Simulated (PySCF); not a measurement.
# From one method to the next for Ra2, part 2 of 3

Earlier steps stand in the parts before.

## Step 3: Mn15 (UKS)

Run 1 changes functional: none (Hartree–Fock) → mn15; SCF type: UHF → UKS; step after the SCF: none → analyze.

Input file input.py:

```python
from pyscf import gto, dft

mol = gto.M(
    atom='Ra 0 0 0; Ra 0 0 3.74',
    basis='jorge-dzp',
    charge=0,
    spin=0,
    symmetry=True,
    verbose=4,
)
mf = dft.UKS(mol, xc='mn15')
mf.kernel()
mf.analyze()
print('orbital energies (hartree):', [e[max(0, n-3):n+3].round(4) for e, n in zip(mf.mo_energy, mol.nelec)])
```

On the command line:

```console
OMP_NUM_THREADS=1 python input.py
```

Log:

```text
[lines on the frontier levels of each cycle are left out]
[... 39 set-up lines left out, the same as in an earlier log ...]
******** <class 'pyscf.dft.uks_symm.SymAdaptedUKS'> ********
method = SymAdaptedUKS
[... 13 set-up lines left out, the same as in an earlier log ...]
XC library pyscf.dft.libxc version 7.0.0
    S. Lehtola, C. Steigemann, M. J.T. Oliveira, and M. A.L. Marques.,  SoftwareX 7, 1–5 (2018)
XC functionals = mn15
    H. S. Yu, X. He, S. L. Li, and D. G. Truhlar.,  Chem. Sci. 7, 5032-5051 (2016)
    H. S. Yu, X. He, S. L. Li, and D. G. Truhlar.,  Chem. Sci. 7, 5032-5051 (2016)
radial grids:
    Treutler-Ahlrichs [JCP 102, 346 (1995); DOI:10.1063/1.469408] (M4) radial grids
[... 1 set-up line left out, the same as in an earlier log ...]
becke partition: Becke, JCP 88, 2547 (1988); DOI:10.1063/1.454033
pruning grids: <function nwchem_prune>
grids dens level: 3
symmetrized grids: True
atomic radii adjust function: <function treutler_atomic_radii_adjust>
small_rho_cutoff = 0
[... 3 set-up lines left out, the same as in an earlier log ...]
tot grids = 49960
init E= -43323.6530771216
cycle= 1 E= -46174.5724466384  delta_E= -2.85e+03  |g|= 52.5  |ddm|= 7.92
cycle= 2 E= -46174.9977016477  delta_E= -0.425  |g|= 1.03  |ddm|= 7.23
cycle= 3 E= -46174.9292199841  delta_E= 0.0685  |g|= 0.351  |ddm|= 6.09
cycle= 4 E= -46175.1181601841  delta_E= -0.189  |g|= 0.118  |ddm|= 5.33
cycle= 5 E= -46175.1352357356  delta_E= -0.0171  |g|= 0.0252  |ddm|= 0.929
cycle= 6 E= -46175.1367687669  delta_E= -0.00153  |g|= 0.00728  |ddm|= 0.442
cycle= 7 E= -46175.1368826832  delta_E= -0.000114  |g|= 0.00243  |ddm|= 0.0699
cycle= 8 E= -46175.136916542  delta_E= -3.39e-05  |g|= 0.000209  |ddm|= 0.0466
cycle= 9 E= -46175.1369168298  delta_E= -2.88e-07  |g|= 4.15e-05  |ddm|= 0.00501
cycle= 10 E= -46175.1369168331  delta_E= -3.36e-09  |g|= 9.41e-06  |ddm|= 0.000553
cycle= 11 E= -46175.1369168333  delta_E= -1.46e-10  |g|= 7.85e-07  |ddm|= 0.000135
Extra cycle  E= -46175.1369168333  delta_E= 2.91e-11  |g|= 7.33e-07  |ddm|= 3.32e-06
converged SCF energy = -46175.1369168333  <S^2> = 1.280398e-11  2S+1 = 1
**** SCF Summaries ****
Total Energy =                      -46175.136916833260329
Nuclear Repulsion Energy =            1095.708107316705991
One-electron Energy =               -65611.419277132750722
Two-electron Energy =                18340.574252982780308
Two-electron Coulomb Energy =        19154.663895529760339
DFT Exchange-Correlation Energy =     -814.089642546979007
TODO: total wave-function symmetry for Dooh
alpha occupancy for each irrep:    A1g E1gx E1gy  A1u E1uy E1ux E2gx E2gy E3gx E3gy E2uy E2ux E3uy E3ux
                                    20   10   10   20   10   10    0    0    0    0    0    0    0    0
beta  occupancy for each irrep:    A1g E1gx E1gy  A1u E1uy E1ux E2gx E2gy E3gx E3gy E2uy E2ux E3uy E3ux
                                    20   10   10   20   10   10    0    0    0    0    0    0    0    0
**** MO energy ****
alpha MO #1 (A1u #1), energy= -3360.4751649855 occ= 1
alpha MO #2 (A1g #1), energy= -3360.47516292503 occ= 1
alpha MO #3 (A1u #2), energy= -574.240995394433 occ= 1
alpha MO #4 (A1g #2), energy= -574.240974443972 occ= 1
alpha MO #5 (A1u #3), energy= -556.852699092234 occ= 1
alpha MO #6 (A1g #3), energy= -556.852449992854 occ= 1
alpha MO #7 (E1gx #1), energy= -556.852426766319 occ= 1
alpha MO #8 (E1gy #1), energy= -556.852426766319 occ= 1
alpha MO #9 (E1uy #1), energy= -556.85239143292 occ= 1
alpha MO #10 (E1ux #1), energy= -556.85239143292 occ= 1
alpha MO #11 (A1u #4), energy= -141.240545329498 occ= 1
alpha MO #12 (A1g #4), energy= -141.240540993375 occ= 1
alpha MO #13 (A1u #5), energy= -132.364972532338 occ= 1
alpha MO #14 (E1gx #2), energy= -132.364423475866 occ= 1
alpha MO #15 (E1gy #2), energy= -132.364423475866 occ= 1
alpha MO #16 (E1uy #2), energy= -132.364303430221 occ= 1
alpha MO #17 (E1ux #2), energy= -132.364303430221 occ= 1
alpha MO #18 (A1g #5), energy= -132.364127282905 occ= 1
alpha MO #19 (A1u #6), energy= -115.294830219265 occ= 1
alpha MO #20 (E2uy #1), energy= -115.294798615907 occ= 1
alpha MO #21 (E2ux #1), energy= -115.294798615907 occ= 1
alpha MO #22 (E2gx #1), energy= -115.294791613102 occ= 1
alpha MO #23 (E2gy #1), energy= -115.294791613102 occ= 1
alpha MO #24 (E1gx #3), energy= -115.29479094619 occ= 1
alpha MO #25 (E1gy #3), energy= -115.29479094619 occ= 1
alpha MO #26 (A1g #6), energy= -115.294745737048 occ= 1
alpha MO #27 (E1uy #3), energy= -115.294743783066 occ= 1
alpha MO #28 (E1ux #3), energy= -115.294743783066 occ= 1
alpha MO #29 (A1u #7), energy= -33.2000180372979 occ= 1
alpha MO #30 (A1g #7), energy= -33.1954031812089 occ= 1
alpha MO #31 (A1u #8), energy= -29.7187475997726 occ= 1
alpha MO #32 (E1gx #4), energy= -29.7183597050649 occ= 1
alpha MO #33 (E1gy #4), energy= -29.7183597050649 occ= 1
alpha MO #34 (E1uy #4), energy= -29.7182681113421 occ= 1
alpha MO #35 (E1ux #4), energy= -29.7182681113421 occ= 1
alpha MO #36 (A1g #8), energy= -29.7181124625654 occ= 1
alpha MO #37 (A1u #9), energy= -21.6601100107073 occ= 1
alpha MO #38 (E1gx #5), energy= -21.6597346232023 occ= 1
alpha MO #39 (E1gy #5), energy= -21.6597346232023 occ= 1
alpha MO #40 (E2uy #2), energy= -21.6595422366792 occ= 1
alpha MO #41 (E2ux #2), energy= -21.6595422366792 occ= 1
alpha MO #42 (E2gx #2), energy= -21.6594722225629 occ= 1
alpha MO #43 (E2gy #2), energy= -21.6594722225629 occ= 1
alpha MO #44 (A1g #9), energy= -21.6592706548417 occ= 1
alpha MO #45 (E1uy #5), energy= -21.6592629726005 occ= 1
alpha MO #46 (E1ux #5), energy= -21.6592629726005 occ= 1
alpha MO #47 (E3gx #1), energy= -11.3438980492387 occ= 1
alpha MO #48 (E3gy #1), energy= -11.3438980492387 occ= 1
alpha MO #49 (E3uy #1), energy= -11.3438980481297 occ= 1
alpha MO #50 (E3ux #1), energy= -11.3438980481297 occ= 1
alpha MO #51 (E2uy #3), energy= -11.3438688846962 occ= 1
alpha MO #52 (E2ux #3), energy= -11.3438688846962 occ= 1
alpha MO #53 (E2gx #3), energy= -11.3438681526557 occ= 1
alpha MO #54 (E2gy #3), energy= -11.3438681526557 occ= 1
alpha MO #55 (E1gx #6), energy= -11.3438473450613 occ= 1
alpha MO #56 (E1gy #6), energy= -11.3438473450613 occ= 1
alpha MO #57 (E1uy #6), energy= -11.3438473278998 occ= 1
alpha MO #58 (E1ux #6), energy= -11.3438473278998 occ= 1
alpha MO #59 (A1u #10), energy= -11.3438404588035 occ= 1
alpha MO #60 (A1g #10), energy= -11.3438403898395 occ= 1
alpha MO #61 (A1u #11), energy= -7.28028374587515 occ= 1
alpha MO #62 (A1g #11), energy= -7.28027134944309 occ= 1
alpha MO #63 (A1u #12), energy= -5.73486164638923 occ= 1
alpha MO #64 (A1g #12), energy= -5.73484795378169 occ= 1
alpha MO #65 (E1gx #7), energy= -5.7342328320841 occ= 1
alpha MO #66 (E1gy #7), energy= -5.7342328320841 occ= 1
alpha MO #67 (E1uy #7), energy= -5.73423031774284 occ= 1
alpha MO #68 (E1ux #7), energy= -5.73423031774284 occ= 1
alpha MO #69 (A1u #13), energy= -2.86662760071552 occ= 1
alpha MO #70 (A1g #13), energy= -2.86649334016733 occ= 1
alpha MO #71 (E1gx #8), energy= -2.86639618987196 occ= 1
alpha MO #72 (E1gy #8), energy= -2.86639618987196 occ= 1
alpha MO #73 (E1uy #8), energy= -2.86621606365213 occ= 1
alpha MO #74 (E1ux #8), energy= -2.86621606365213 occ= 1
alpha MO #75 (E2uy #4), energy= -2.86558352982486 occ= 1
alpha MO #76 (E2ux #4), energy= -2.86558352982486 occ= 1
alpha MO #77 (E2gx #4), energy= -2.86554987155981 occ= 1
alpha MO #78 (E2gy #4), energy= -2.86554987155981 occ= 1
alpha MO #79 (A1g #14), energy= -1.19529860092261 occ= 1
alpha MO #80 (A1u #14), energy= -1.18900920306019 occ= 1
alpha MO #81 (A1g #15), energy= -0.766468917152196 occ= 1
alpha MO #82 (E1uy #9), energy= -0.742705287107709 occ= 1
alpha MO #83 (E1ux #9), energy= -0.742705287107709 occ= 1
alpha MO #84 (E1gx #9), energy= -0.737612154769825 occ= 1
alpha MO #85 (E1gy #9), energy= -0.737612154769825 occ= 1
alpha MO #86 (A1u #15), energy= -0.730292746207617 occ= 1
alpha MO #87 (A1g #16), energy= -0.188594588625076 occ= 1
alpha MO #88 (A1u #16), energy= -0.125522287765156 occ= 1
alpha MO #89 (A1g #17), energy= -0.0665978782471974 occ= 0
alpha MO #90 (E1uy #10), energy= -0.0621843859021011 occ= 0
alpha MO #91 (E1ux #10), energy= -0.0621843859021011 occ= 0
alpha MO #92 (E2gx #5), energy= -0.0151254709677377 occ= 0
alpha MO #93 (E2gy #5), energy= -0.0151254709677377 occ= 0
alpha MO #94 (E2uy #5), energy= 0.00162450997849965 occ= 0
alpha MO #95 (E2ux #5), energy= 0.00162450997849965 occ= 0
alpha MO #96 (E1gx #10), energy= 0.0289736347527214 occ= 0
alpha MO #97 (E1gy #10), energy= 0.0289736347527214 occ= 0
alpha MO #98 (A1u #17), energy= 0.0393773061499392 occ= 0
alpha MO #99 (A1g #18), energy= 0.31932437380642 occ= 0
alpha MO #100 (E1uy #11), energy= 0.384975398817017 occ= 0
alpha MO #101 (E1ux #11), energy= 0.384975398817017 occ= 0
alpha MO #102 (E1gx #11), energy= 0.429071692930462 occ= 0
alpha MO #103 (E1gy #11), energy= 0.429071692930462 occ= 0
alpha MO #104 (A1g #19), energy= 0.447997776153846 occ= 0
alpha MO #105 (A1u #18), energy= 0.453539714514454 occ= 0
alpha MO #106 (A1u #19), energy= 0.622128990496517 occ= 0
alpha MO #107 (A1g #20), energy= 6305.97254428992 occ= 0
alpha MO #108 (A1u #20), energy= 6305.98055951248 occ= 0
beta  MO #1 (A1u #1), energy= -3360.47516498559 occ= 1
beta  MO #2 (A1g #1), energy= -3360.47516292511 occ= 1
beta  MO #3 (A1u #2), energy= -574.240995394704 occ= 1
beta  MO #4 (A1g #2), energy= -574.240974444248 occ= 1
beta  MO #5 (A1u #3), energy= -556.852699090507 occ= 1
beta  MO #6 (A1g #3), energy= -556.852449991124 occ= 1
beta  MO #7 (E1gx #1), energy= -556.852426767159 occ= 1
beta  MO #8 (E1gy #1), energy= -556.852426767159 occ= 1
beta  MO #9 (E1uy #1), energy= -556.85239143376 occ= 1
beta  MO #10 (E1ux #1), energy= -556.85239143376 occ= 1
beta  MO #11 (A1u #4), energy= -141.240545329866 occ= 1
beta  MO #12 (A1g #4), energy= -141.240540993747 occ= 1
beta  MO #13 (A1u #5), energy= -132.364972532366 occ= 1
beta  MO #14 (E1gx #2), energy= -132.364423475975 occ= 1
beta  MO #15 (E1gy #2), energy= -132.364423475975 occ= 1
beta  MO #16 (E1uy #2), energy= -132.36430343033 occ= 1
beta  MO #17 (E1ux #2), energy= -132.36430343033 occ= 1
beta  MO #18 (A1g #5), energy= -132.364127282933 occ= 1
beta  MO #19 (A1u #6), energy= -115.29483021949 occ= 1
beta  MO #20 (E2uy #1), energy= -115.294798615491 occ= 1
beta  MO #21 (E2ux #1), energy= -115.294798615491 occ= 1
beta  MO #22 (E2gx #1), energy= -115.294791612686 occ= 1
beta  MO #23 (E2gy #1), energy= -115.294791612686 occ= 1
beta  MO #24 (E1gx #3), energy= -115.294790946383 occ= 1
beta  MO #25 (E1gy #3), energy= -115.294790946383 occ= 1
beta  MO #26 (A1g #6), energy= -115.294745737273 occ= 1
beta  MO #27 (E1uy #3), energy= -115.294743783258 occ= 1
beta  MO #28 (E1ux #3), energy= -115.294743783258 occ= 1
beta  MO #29 (A1u #7), energy= -33.2000180376674 occ= 1
beta  MO #30 (A1g #7), energy= -33.1954031816999 occ= 1
beta  MO #31 (A1u #8), energy= -29.7187475998859 occ= 1
beta  MO #32 (E1gx #4), energy= -29.7183597053205 occ= 1
beta  MO #33 (E1gy #4), energy= -29.7183597053205 occ= 1
beta  MO #34 (E1uy #4), energy= -29.7182681115995 occ= 1
beta  MO #35 (E1ux #4), energy= -29.7182681115995 occ= 1
beta  MO #36 (A1g #8), energy= -29.7181124626906 occ= 1
beta  MO #37 (A1u #9), energy= -21.6601100110165 occ= 1
beta  MO #38 (E1gx #5), energy= -21.6597346234003 occ= 1
beta  MO #39 (E1gy #5), energy= -21.6597346234003 occ= 1
beta  MO #40 (E2uy #2), energy= -21.6595422363801 occ= 1
beta  MO #41 (E2ux #2), energy= -21.6595422363801 occ= 1
beta  MO #42 (E2gx #2), energy= -21.6594722222642 occ= 1
beta  MO #43 (E2gy #2), energy= -21.6594722222642 occ= 1
beta  MO #44 (A1g #9), energy= -21.6592706551701 occ= 1
beta  MO #45 (E1uy #5), energy= -21.6592629728065 occ= 1
beta  MO #46 (E1ux #5), energy= -21.6592629728065 occ= 1
beta  MO #47 (E3gx #1), energy= -11.3438980490935 occ= 1
beta  MO #48 (E3gy #1), energy= -11.3438980490935 occ= 1
beta  MO #49 (E3uy #1), energy= -11.3438980479846 occ= 1
beta  MO #50 (E3ux #1), energy= -11.3438980479846 occ= 1
beta  MO #51 (E2uy #3), energy= -11.3438688846933 occ= 1
beta  MO #52 (E2ux #3), energy= -11.3438688846933 occ= 1
beta  MO #53 (E2gx #3), energy= -11.3438681526528 occ= 1
beta  MO #54 (E2gy #3), energy= -11.3438681526528 occ= 1
beta  MO #55 (E1gx #6), energy= -11.3438473450631 occ= 1
beta  MO #56 (E1gy #6), energy= -11.3438473450631 occ= 1
beta  MO #57 (E1uy #6), energy= -11.3438473279017 occ= 1
beta  MO #58 (E1ux #6), energy= -11.3438473279017 occ= 1
beta  MO #59 (A1u #10), energy= -11.3438404587926 occ= 1
beta  MO #60 (A1g #10), energy= -11.3438403898304 occ= 1
beta  MO #61 (A1u #11), energy= -7.28028374707866 occ= 1
beta  MO #62 (A1g #11), energy= -7.28027135065312 occ= 1
beta  MO #63 (A1u #12), energy= -5.73486164688395 occ= 1
beta  MO #64 (A1g #12), energy= -5.73484795429971 occ= 1
beta  MO #65 (E1gx #7), energy= -5.73423283328088 occ= 1
beta  MO #66 (E1gy #7), energy= -5.73423283328088 occ= 1
beta  MO #67 (E1uy #7), energy= -5.73423031894418 occ= 1
beta  MO #68 (E1ux #7), energy= -5.73423031894418 occ= 1
beta  MO #69 (A1u #13), energy= -2.86662760049228 occ= 1
beta  MO #70 (A1g #13), energy= -2.86649333997344 occ= 1
beta  MO #71 (E1gx #8), energy= -2.86639618991892 occ= 1
beta  MO #72 (E1gy #8), energy= -2.86639618991892 occ= 1
beta  MO #73 (E1uy #8), energy= -2.8662160637203 occ= 1
beta  MO #74 (E1ux #8), energy= -2.8662160637203 occ= 1
beta  MO #75 (E2uy #4), energy= -2.86558353219487 occ= 1
beta  MO #76 (E2ux #4), energy= -2.86558353219487 occ= 1
beta  MO #77 (E2gx #4), energy= -2.86554987393309 occ= 1
beta  MO #78 (E2gy #4), energy= -2.86554987393309 occ= 1
beta  MO #79 (A1g #14), energy= -1.19529861074354 occ= 1
beta  MO #80 (A1u #14), energy= -1.18900921068026 occ= 1
beta  MO #81 (A1g #15), energy= -0.766468987733363 occ= 1
beta  MO #82 (E1uy #9), energy= -0.742705277108367 occ= 1
beta  MO #83 (E1ux #9), energy= -0.742705277108367 occ= 1
beta  MO #84 (E1gx #9), energy= -0.73761214510953 occ= 1
beta  MO #85 (E1gy #9), energy= -0.73761214510953 occ= 1
beta  MO #86 (A1u #15), energy= -0.730292776395498 occ= 1
beta  MO #87 (A1g #16), energy= -0.188594695568252 occ= 1
beta  MO #88 (A1u #16), energy= -0.125522264622861 occ= 1
beta  MO #89 (A1g #17), energy= -0.0665981324959262 occ= 0
beta  MO #90 (E1uy #10), energy= -0.0621844261779028 occ= 0
beta  MO #91 (E1ux #10), energy= -0.0621844261779028 occ= 0
beta  MO #92 (E2gx #5), energy= -0.0151254406715209 occ= 0
beta  MO #93 (E2gy #5), energy= -0.0151254406715209 occ= 0
beta  MO #94 (E2uy #5), energy= 0.00162454365318067 occ= 0
beta  MO #95 (E2ux #5), energy= 0.00162454365318067 occ= 0
beta  MO #96 (E1gx #10), energy= 0.0289736625210626 occ= 0
beta  MO #97 (E1gy #10), energy= 0.0289736625210626 occ= 0
beta  MO #98 (A1u #17), energy= 0.0393772883762757 occ= 0
beta  MO #99 (A1g #18), energy= 0.31932429747169 occ= 0
beta  MO #100 (E1uy #11), energy= 0.384975417628747 occ= 0
beta  MO #101 (E1ux #11), energy= 0.384975417628747 occ= 0
beta  MO #102 (E1gx #11), energy= 0.42907172048145 occ= 0
beta  MO #103 (E1gy #11), energy= 0.42907172048145 occ= 0
beta  MO #104 (A1g #19), energy= 0.44799779875248 occ= 0
beta  MO #105 (A1u #18), energy= 0.453539725694153 occ= 0
beta  MO #106 (A1u #19), energy= 0.622129011451227 occ= 0
beta  MO #107 (A1g #20), energy= 6305.97254428968 occ= 0
beta  MO #108 (A1u #20), energy= 6305.98055951225 occ= 0
 ** Mulliken pop alpha/beta on meta-lowdin orthogonal AOs **
 ** Mulliken pop       alpha | beta **
pop of  0 Ra 1s        0.96855 | 0.96855
pop of  0 Ra 2s        0.96796 | 0.96796
pop of  0 Ra 3s        0.98252 | 0.98252
pop of  0 Ra 4s        0.99061 | 0.99061
pop of  0 Ra 5s        0.99204 | 0.99204
pop of  0 Ra 6s        0.98826 | 0.98826
pop of  0 Ra 7s        0.96870 | 0.96870
pop of  0 Ra 8s        0.03877 | 0.03877
pop of  0 Ra 9s        0.08300 | 0.08300
pop of  0 Ra 2px       0.99998 | 0.99998
pop of  0 Ra 2py       0.99998 | 0.99998
pop of  0 Ra 2pz       0.99998 | 0.99998
pop of  0 Ra 3px       0.99991 | 0.99991
pop of  0 Ra 3py       0.99991 | 0.99991
pop of  0 Ra 3pz       0.99991 | 0.99991
pop of  0 Ra 4px       0.99944 | 0.99944
pop of  0 Ra 4py       0.99944 | 0.99944
pop of  0 Ra 4pz       0.99944 | 0.99944
pop of  0 Ra 5px       0.99867 | 0.99867
pop of  0 Ra 5py       0.99867 | 0.99867
pop of  0 Ra 5pz       0.99870 | 0.99870
pop of  0 Ra 6px       0.99889 | 0.99889
pop of  0 Ra 6py       0.99889 | 0.99889
pop of  0 Ra 6pz       0.99791 | 0.99791
pop of  0 Ra 7px       0.00279 | 0.00279
pop of  0 Ra 7py       0.00279 | 0.00279
pop of  0 Ra 7pz       0.00412 | 0.00412
pop of  0 Ra 3dxy      1.00000 | 1.00000
pop of  0 Ra 3dyz      1.00000 | 1.00000
pop of  0 Ra 3dz^2     1.00000 | 1.00000
pop of  0 Ra 3dxz      1.00000 | 1.00000
pop of  0 Ra 3dx2-y2    1.00000 | 1.00000
pop of  0 Ra 4dxy      0.99999 | 0.99999
pop of  0 Ra 4dyz      0.99999 | 0.99999
pop of  0 Ra 4dz^2     0.99998 | 0.99998
pop of  0 Ra 4dxz      0.99999 | 0.99999
pop of  0 Ra 4dx2-y2    0.99999 | 0.99999
pop of  0 Ra 5dxy      0.99999 | 0.99999
pop of  0 Ra 5dyz      0.99999 | 0.99999
pop of  0 Ra 5dz^2     0.99997 | 0.99997
pop of  0 Ra 5dxz      0.99999 | 0.99999
pop of  0 Ra 5dx2-y2    0.99999 | 0.99999
pop of  0 Ra 6dxy      0.00002 | 0.00002
pop of  0 Ra 6dyz      0.00035 | 0.00035
pop of  0 Ra 6dz^2     0.01958 | 0.01958
pop of  0 Ra 6dxz      0.00035 | 0.00035
pop of  0 Ra 6dx2-y2    0.00002 | 0.00002
pop of  0 Ra 4f-3      1.00000 | 1.00000
pop of  0 Ra 4f-2      1.00000 | 1.00000
pop of  0 Ra 4f-1      1.00000 | 1.00000
pop of  0 Ra 4f+0      1.00000 | 1.00000
pop of  0 Ra 4f+1      1.00000 | 1.00000
pop of  0 Ra 4f+2      1.00000 | 1.00000
pop of  0 Ra 4f+3      1.00000 | 1.00000
pop of  1 Ra 1s        0.96855 | 0.96855
pop of  1 Ra 2s        0.96796 | 0.96796
pop of  1 Ra 3s        0.98252 | 0.98252
pop of  1 Ra 4s        0.99061 | 0.99061
pop of  1 Ra 5s        0.99204 | 0.99204
pop of  1 Ra 6s        0.98826 | 0.98826
pop of  1 Ra 7s        0.96870 | 0.96870
pop of  1 Ra 8s        0.03877 | 0.03877
pop of  1 Ra 9s        0.08300 | 0.08300
pop of  1 Ra 2px       0.99998 | 0.99998
pop of  1 Ra 2py       0.99998 | 0.99998
pop of  1 Ra 2pz       0.99998 | 0.99998
pop of  1 Ra 3px       0.99991 | 0.99991
pop of  1 Ra 3py       0.99991 | 0.99991
pop of  1 Ra 3pz       0.99991 | 0.99991
pop of  1 Ra 4px       0.99944 | 0.99944
pop of  1 Ra 4py       0.99944 | 0.99944
pop of  1 Ra 4pz       0.99944 | 0.99944
pop of  1 Ra 5px       0.99867 | 0.99867
pop of  1 Ra 5py       0.99867 | 0.99867
pop of  1 Ra 5pz       0.99870 | 0.99870
pop of  1 Ra 6px       0.99889 | 0.99889
pop of  1 Ra 6py       0.99889 | 0.99889
pop of  1 Ra 6pz       0.99791 | 0.99791
pop of  1 Ra 7px       0.00279 | 0.00279
pop of  1 Ra 7py       0.00279 | 0.00279
pop of  1 Ra 7pz       0.00412 | 0.00412
pop of  1 Ra 3dxy      1.00000 | 1.00000
pop of  1 Ra 3dyz      1.00000 | 1.00000
pop of  1 Ra 3dz^2     1.00000 | 1.00000
pop of  1 Ra 3dxz      1.00000 | 1.00000
pop of  1 Ra 3dx2-y2    1.00000 | 1.00000
pop of  1 Ra 4dxy      0.99999 | 0.99999
pop of  1 Ra 4dyz      0.99999 | 0.99999
pop of  1 Ra 4dz^2     0.99998 | 0.99998
pop of  1 Ra 4dxz      0.99999 | 0.99999
pop of  1 Ra 4dx2-y2    0.99999 | 0.99999
pop of  1 Ra 5dxy      0.99999 | 0.99999
pop of  1 Ra 5dyz      0.99999 | 0.99999
pop of  1 Ra 5dz^2     0.99997 | 0.99997
pop of  1 Ra 5dxz      0.99999 | 0.99999
pop of  1 Ra 5dx2-y2    0.99999 | 0.99999
pop of  1 Ra 6dxy      0.00002 | 0.00002
pop of  1 Ra 6dyz      0.00035 | 0.00035
pop of  1 Ra 6dz^2     0.01958 | 0.01958
pop of  1 Ra 6dxz      0.00035 | 0.00035
pop of  1 Ra 6dx2-y2    0.00002 | 0.00002
pop of  1 Ra 4f-3      1.00000 | 1.00000
pop of  1 Ra 4f-2      1.00000 | 1.00000
pop of  1 Ra 4f-1      1.00000 | 1.00000
pop of  1 Ra 4f+0      1.00000 | 1.00000
pop of  1 Ra 4f+1      1.00000 | 1.00000
pop of  1 Ra 4f+2      1.00000 | 1.00000
pop of  1 Ra 4f+3      1.00000 | 1.00000
In total            88.00000 | 88.00000
 ** Mulliken atomic charges   ( Nelec_alpha | Nelec_beta ) **
charge of  0Ra =     -0.00000  (    44.00000     44.00000 )
charge of  1Ra =      0.00000  (    44.00000     44.00000 )
Dipole moment(X, Y, Z, Debye):  0.00000,  0.00000, -0.00000
orbital energies (hartree): [array([-0.7303, -0.1886, -0.1255, -0.0666, -0.0622, -0.0622]), array([-0.7303, -0.1886, -0.1255, -0.0666, -0.0622, -0.0622])]
```

Run time: 13 s. Hardware: 1 thread of Intel Xeon 6975P-C, shared host; peak memory 0.51 GiB.

Outcome: E(SCF) = -46175.136917 Eh, 11 cycles, μ = 0.00 D.

[end of part 2 of 3]
